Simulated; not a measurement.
# NH₃Br (doublet): correlated methods under varied settings at distance N1–H4 along a hydrogen transfer = 1.189 Å

Aim: run NH₃Br (doublet) at one geometry under a spread of methods and options, and see what each costs and gives.

The runs use an electronic-structure code, Gaussian basis; the settings change from run to run.

5 further runs of the same task are left out: 2 for a mislabelled method, 2 that didn't finish, 1 set aside as unsound or not needed.

## Step 1: What is computed

The geometry derives from fragments relaxed apart (PBE0/def2-TZVP) and kept rigid, so it is no stationary point. A hydrogen atom is moved between rigid fragments. No spin-orbit coupling is included. The filled d shell of Br may be among the frozen orbitals whatever the setting's name suggests; the logs give the count.

5 atoms, charge 0, spin multiplicity 2.

Atoms are counted from 1 here; the program's logs count them from 0.

Bond lengths: N1–H2 1.012 Å, N1–H3 1.012 Å, N1–H4 1.189 Å, H4–Br5 1.662 Å. Angles: H2–N1–H3 107.1°, H2–N1–H4 107.1°, H3–N1–H4 107.1°, N1–H4–Br5 180.0°.

## Step 2: HF/STO-3G

The input, in.yaml:

```yaml
crystal:
  periodic: [false, false, false]
  atoms:
    - {symbol: N, position_ang: [-2.356286, -0.005881, -0.009153]}
    - {symbol: H, position_ang: [-2.653566, 0.961952, -0.009152]}
    - {symbol: H, position_ang: [-2.653565, -0.408181, 0.871107]}
    - {symbol: H, position_ang: [-1.167286, -0.005881, -0.009153]}
    - {symbol: Br, position_ang: [0.494714, -0.005880, -0.009153]}
basis:
  gaussian: {orbitals: STO-3G}
magnetization: {spin_polarized: false, initial_magnetization: 1}
hamiltonian: {xc: hf}
output: {orbitals: {seedname: orbitals}}
```

Started as:

```sh
> dft run in.yaml --threads 1 --pin off --events-out ev --progress --plain --max-ram 2393MiB
```

Standard output:

```text
Functional definition: HF
  name "HF"
  cite "Fock, Z. Phys. 61, 126 (1930) doi:10.1007/BF01340294"
  parent pbe
  exchange = exact_x
  correlation = 0
279 factors; integrals over basis functions are off by at most 3.4e-5 eV
mean field evaluation 1: about -70749.7447 eV, gradient 9.4e0 eV
mean field evaluation 2: about -70749.7874 eV, gradient 9.5e0 eV
mean field evaluation 4: about -70750.3989 eV, gradient 4.5e0 eV
mean field evaluation 8: about -70750.6337 eV, gradient 1.4e0 eV
mean field evaluation 16: about -70750.8013 eV, gradient 1.1e-4 eV
mean field evaluation 32: about -70750.1772 eV, gradient 7.2e-1 eV
mean field evaluation 64: about -70750.7949 eV, gradient 3.2e-1 eV
mean field evaluation 96: about -70750.3519 eV, gradient 4.5e0 eV
mean field -70750.80133629 eV, -2600.0439924930 hartree, gradient 2.0e-5 eV, S^2 0.750000; 3 other end points of the search recorded, 0 dependent functions left out
reference -70750.80133629 eV, -2600.0439924930 hartree; 23, 22 occupied and 3, 4 virtual orbitals, 279 factors
Total energy: -70750.80133629 eV, -2600.0439924930 hartree
```

Wall time 0.27 s (1 thread of Arm Neoverse V2, shared host).

## Step 3: CCSD on UHF/cc-pVDZ

in.yaml, as its differences from that of step 2:

```diff
@@ -9,5 +9,4 @@
 basis:
-  gaussian: {orbitals: STO-3G}
-magnetization: {spin_polarized: false, initial_magnetization: 1}
-hamiltonian: {xc: hf}
-output: {orbitals: {seedname: orbitals}}
+  gaussian: {orbitals: cc-pVDZ}
+magnetization: {spin_polarized: true, initial_magnetization: 1}
+correlation: {method: ccsd, electrons: valence}
```

The command is unchanged.

Standard output:

```text
Functional definition: HF
  name "HF"
  cite "Fock, Z. Phys. 61, 126 (1930) doi:10.1007/BF01340294"
  parent pbe
  exchange = exact_x
  correlation = 0
581 factors; integrals over basis functions are off by at most 1.5e-3 eV
mean field evaluation 1: about -71524.5240 eV, gradient 1.4e1 eV
mean field evaluation 2: about -71524.5248 eV, gradient 1.4e1 eV
mean field evaluation 4: about -71525.6476 eV, gradient 2.1e0 eV
mean field evaluation 8: about -71525.7081 eV, gradient 1.8e-1 eV
mean field evaluation 16: about -71525.6477 eV, gradient 2.1e0 eV
mean field evaluation 32: about -71525.6867 eV, gradient 6.6e-1 eV
mean field evaluation 64: about -71525.6867 eV, gradient 6.6e-1 eV
mean field evaluation 96: about -71524.7170 eV, gradient 2.9e-1 eV
mean field evaluation 128: about -71524.6574 eV, gradient 2.3e-3 eV
mean field evaluation 160: about -71525.7108 eV, gradient 8.2e-2 eV
mean field evaluation 192: about -71524.7135 eV, gradient 4.4e-1 eV
mean field evaluation 224: about -71518.1739 eV, gradient 5.4e-2 eV
mean field -71525.71153715 eV, -2628.5214171218 hartree, gradient 2.6e-6 eV, S^2 0.797963; 9 other end points of the search recorded, 0 dependent functions left out
determinant -71525.71153715 eV, -2628.5214171218 hartree, with singles and doubles -71534.84158286 eV, -2628.8569401129 hartree
determinant -71524.70413795 eV, -2628.4843958841 hartree, with singles and doubles -71533.81087871 eV, -2628.8190624343 hartree
determinant -71524.65736332 eV, -2628.4826769479 hartree, with singles and doubles -71533.73227450 eV, -2628.8161737828 hartree
10 core orbitals not correlated: weight in the atoms' cores, before any rotation towards them, 1.000 or more for the frozen orbitals, at most 0.000 for the correlated occupied ones
reference -71525.71153715 eV, -2628.5214171218 hartree; 13, 12 occupied and 33, 34 virtual orbitals, 581 factors
second order -8.33423406 eV of doubles, -0.00000000 eV of singles
cycle   1  -9.13034298 eV  change   -3.0e-4 eV  update   1.7e-3
cycle   2  -9.13123291 eV  change   -8.9e-4 eV  update   1.5e-3
cycle   3  -9.13049751 eV  change    7.4e-4 eV  update   8.8e-4
cycle   4  -9.13087936 eV  change   -3.8e-4 eV  update   6.6e-4
cycle   5  -9.13156889 eV  change   -6.9e-4 eV  update   2.9e-4
cycle   6  -9.13149808 eV  change    7.1e-5 eV  update   2.0e-4
cycle   7  -9.13113740 eV  change    3.6e-4 eV  update   1.2e-4
cycle   8  -9.13116635 eV  change   -2.9e-5 eV  update   7.8e-5
cycle   9  -9.13124874 eV  change   -8.2e-5 eV  update   4.0e-5
cycle  10  -9.13126526 eV  change   -1.7e-5 eV  update   1.2e-5
Total energy: -71534.84280241 eV, -2628.8569849306 hartree
```

Wall time 8.5 s (1 thread of Arm Neoverse V2, shared host).

From the report: ⟨S²⟩ of the determinant 0.798 (pure doublet: 0.75); correlation -9.1313 eV; T1 0.014; largest double amplitude 0.06.

## Step 4: MP2 on UHF/def2-mTZVP

in.yaml, as its differences from that of step 3:

```diff
@@ -9,4 +9,6 @@
 basis:
-  gaussian: {orbitals: cc-pVDZ}
+  gaussian: {orbitals: def2-mTZVP, fitting: {mean_field: def2-universal-jkfit}}
 magnetization: {spin_polarized: true, initial_magnetization: 1}
-correlation: {method: ccsd, electrons: valence}
+correlation: {method: mp2, electrons: outside_noble_gas}
+accuracy: high
+output: {forces: true}
```

Same command.

Standard output:

```text
Functional definition: HF
  name "HF"
  cite "Fock, Z. Phys. 61, 126 (1930) doi:10.1007/BF01340294"
  parent pbe
  exchange = exact_x
  correlation = 0
397 factors; integrals over basis functions are off by at most 4.0e-1 eV
mean field evaluation 1: about -71525.0686 eV, gradient 1.7e1 eV
mean field evaluation 2: about -71526.2121 eV, gradient 9.2e0 eV
mean field evaluation 4: about -71526.6320 eV, gradient 9.7e-1 eV
mean field evaluation 8: about -71526.6551 eV, gradient 5.0e-5 eV
mean field evaluation 16: about -71525.5800 eV, gradient 4.1e0 eV
mean field evaluation 32: about -71525.6987 eV, gradient 2.0e-1 eV
mean field evaluation 64: about -71526.6361 eV, gradient 5.2e-1 eV
mean field -71526.65514292 eV, -2628.5560939943 hartree, gradient 2.0e-8 eV, S^2 0.801770; 9 other end points of the search recorded, 0 dependent functions left out
15 core orbitals not correlated: weight in the atoms' cores, before any rotation towards them, 1.000 or more for the frozen orbitals, at most 0.000 for the correlated occupied ones
reference -71526.65514292 eV, -2628.5560939943 hartree; 8, 7 occupied and 41, 42 virtual orbitals, 397 factors
second order -8.13711567 eV of doubles, -0.00000000 eV of singles
the calculation of the forces begins
Total energy: -71534.79225859 eV, -2628.8551274795 hartree
Atom 0 at    -2.356286    -0.005881    -0.009153 Å, force     1.558784    -0.169911    -0.264470 eV/Å
Atom 1 at    -2.653566     0.961952    -0.009152 Å, force    -0.048646     0.471355     0.059616 eV/Å
Atom 2 at    -2.653565    -0.408181     0.871107 Å, force    -0.048646    -0.141707     0.453485 eV/Å
Atom 3 at    -1.167286    -0.005881    -0.009153 Å, force    -2.791887    -0.316424    -0.492516 eV/Å
Atom 4 at     0.494714    -0.005880    -0.009153 Å, force     1.330394     0.156687     0.243885 eV/Å
Dipole moment:    -0.472735     0.185096     0.288104 e Å
```

Run time: 4.2 s. Hardware: 1 thread of Arm Neoverse V2, shared host.

From the report: ⟨S²⟩ of the determinant 0.802 (pure doublet: 0.75).

## Step 5: CCSD(T) on ROHF/def2-SVP

in.yaml, as its differences from that of step 4:

```diff
@@ -9,6 +9,6 @@
 basis:
-  gaussian: {orbitals: def2-mTZVP, fitting: {mean_field: def2-universal-jkfit}}
-magnetization: {spin_polarized: true, initial_magnetization: 1}
-correlation: {method: mp2, electrons: outside_noble_gas}
+  gaussian: {orbitals: def2-SVP}
+magnetization: {spin_polarized: false, initial_magnetization: 1}
+correlation: {method: ccsd_t, electrons: outside_noble_gas}
 accuracy: high
-output: {forces: true}
+scf: {lower_state_search: full}
```

The command is unchanged.

Standard output:

```text
Functional definition: HF
  name "HF"
  cite "Fock, Z. Phys. 61, 126 (1930) doi:10.1007/BF01340294"
  parent pbe
  exchange = exact_x
  correlation = 0
1162 factors; integrals over basis functions are off by at most 1.0e-8 eV
mean field evaluation 1: about -71515.2847 eV, gradient 1.9e1 eV
mean field evaluation 2: about -71515.3168 eV, gradient 1.9e1 eV
mean field evaluation 4: about -71516.1968 eV, gradient 3.3e0 eV
mean field evaluation 8: about -71516.2351 eV, gradient 3.1e-1 eV
mean field evaluation 16: about -71516.1350 eV, gradient 3.3e0 eV
mean field evaluation 32: about -71515.9259 eV, gradient 1.0e1 eV
mean field evaluation 64: about -71516.2355 eV, gradient 1.7e-7 eV
mean field evaluation 96: about -71516.2395 eV, gradient 1.5e-3 eV
mean field evaluation 128: about -71516.2395 eV, gradient 2.3e-7 eV
mean field evaluation 160: about -71515.0532 eV, gradient 1.1e1 eV
mean field evaluation 192: about -71515.4930 eV, gradient 6.4e-4 eV
mean field evaluation 224: about -71516.2733 eV, gradient 6.9e-5 eV
mean field evaluation 256: about -71515.6565 eV, gradient 1.0e1 eV
mean field evaluation 288: about -71516.2716 eV, gradient 2.5e-1 eV
mean field evaluation 320: about -71516.2733 eV, gradient 1.6e-7 eV
mean field evaluation 352: about -71515.4930 eV, gradient 1.6e-7 eV
mean field evaluation 384: about -71515.4853 eV, gradient 7.4e-1 eV
mean field evaluation 416: about -71515.4930 eV, gradient 2.8e-3 eV
mean field evaluation 448: about -71514.2447 eV, gradient 2.1e1 eV
mean field evaluation 480: about -71514.7461 eV, gradient 1.1e1 eV
mean field evaluation 512: about -71516.0350 eV, gradient 2.5e0 eV
mean field evaluation 544: about -71515.5397 eV, gradient 1.2e-2 eV
mean field -71516.27327105 eV, -2628.1745672400 hartree, gradient 2.5e-8 eV, S^2 0.750000; 21 other end points of the search recorded, 0 dependent functions left out
mean field evaluation 576: about -71516.5923 eV, gradient 3.2e-2 eV
mean field evaluation 608: about -71516.5739 eV, gradient 5.4e-1 eV
mean field evaluation 640: about -71516.5915 eV, gradient 1.2e-1 eV
determinant -71516.27327105 eV, -2628.1745672400 hartree, with singles and doubles -71525.47512898 eV, -2628.5127292815 hartree
determinant -71516.23953336 eV, -2628.1733274026 hartree, with singles and doubles -71525.53077791 eV, -2628.5147743423 hartree
determinant -71516.23545132 eV, -2628.1731773904 hartree, with singles and doubles -71525.53050908 eV, -2628.5147644627 hartree
determinant -71515.53974194 eV, -2628.1476105422 hartree, with singles and doubles -71524.55283660 eV, -2628.4788356620 hartree
determinant -71515.49304363 eV, -2628.1458944112 hartree, with singles and doubles -71524.47422397 eV, -2628.4759467011 hartree
determinant -71516.27327105 eV, -2628.1745672400 hartree, with singles and doubles -71525.51267643 eV, -2628.5141091251 hartree
determinant -71516.23953336 eV, -2628.1733274026 hartree, with singles and doubles -71525.53474466 eV, -2628.5149201176 hartree
determinant -71516.23545132 eV, -2628.1731773904 hartree, with singles and doubles -71525.53053295 eV, -2628.5147653400 hartree
15 core orbitals not correlated: weight in the atoms' cores, before any rotation towards them, 1.000 or more for the frozen orbitals, at most 0.000 for the correlated occupied ones
reference -71516.23545132 eV, -2628.1731773904 hartree; 8, 7 occupied and 38, 39 virtual orbitals, 1162 factors
second order -8.45713139 eV of doubles, -0.17612808 eV of singles
cycle   1  -9.29507478 eV  change    6.8e-6 eV  update   3.5e-6
cycle   2  -9.29507364 eV  change    1.1e-6 eV  update   2.5e-6
cycle   3  -9.29507366 eV  change   -2.1e-8 eV  update   1.8e-6
cycle   4  -9.29507588 eV  change   -2.2e-6 eV  update   1.3e-6
cycle   5  -9.29507513 eV  change    7.6e-7 eV  update   4.6e-7
cycle   6  -9.29507422 eV  change    9.1e-7 eV  update   2.0e-7
cycle   7  -9.29507426 eV  change   -4.2e-8 eV  update   7.6e-8
cycle   8  -9.29507428 eV  change   -2.2e-8 eV  update   3.8e-8
cycle   9  -9.29507423 eV  change    5.1e-8 eV  update   2.3e-8
cycle  10  -9.29507410 eV  change    1.3e-7 eV  update   8.9e-8
cycle  11  -9.29507407 eV  change    2.8e-8 eV  update   2.9e-8
cycle  12  -9.29507408 eV  change   -9.4e-9 eV  update   1.0e-8
cycle  13  -9.29507408 eV  change  -9.5e-10 eV  update   4.7e-9
cycle  14  -9.29507408 eV  change   6.1e-10 eV  update   2.9e-9
cycle  15  -9.29507408 eV  change  -9.1e-11 eV  update   2.4e-9
cycle  16  -9.29507408 eV  change   7.2e-10 eV  update   1.9e-9
cycle  17  -9.29507408 eV  change  -8.7e-10 eV  update  8.9e-10
perturbative correction -0.22887583 eV, -0.0084110315 hartree
Total energy: -71525.75940123 eV, -2628.5231760941 hartree
```

It took 28 s on 1 thread of Arm Neoverse V2, shared host.

From the report: correlation -9.5239 eV; T1 0.020; largest double amplitude 0.06.

## Step 6: All runs side by side

| level | correlated | functions | energy (eV) | time |
| --- | --- | --- | --- | --- |
| HF/STO-3G |  | 26 | -70750.8013 | 0.27 s |
| CCSD on UHF/cc-pVDZ | valence | 56 | -71534.8428 | 8.5 s |
| MP2 on UHF/def2-mTZVP | outside noble gas | 64 | -71534.7923 | 4.2 s |
| CCSD(T) on ROHF/def2-SVP | outside noble gas | 61 | -71525.7594 | 28 s |

## Step 7: Summary of results

| quantity | value |
| --- | --- |
| runs | 4 |
| quickest | HF/STO-3G, 0.27 s |
| slowest | CCSD(T) on ROHF/def2-SVP, 28 s |

Total energies in different bases, with other cores or another treatment of relativity can't be set against each other. CCSD(T) on ROHF/def2-SVP took 104 times as long as HF/STO-3G; the jobs differ in more than the method.
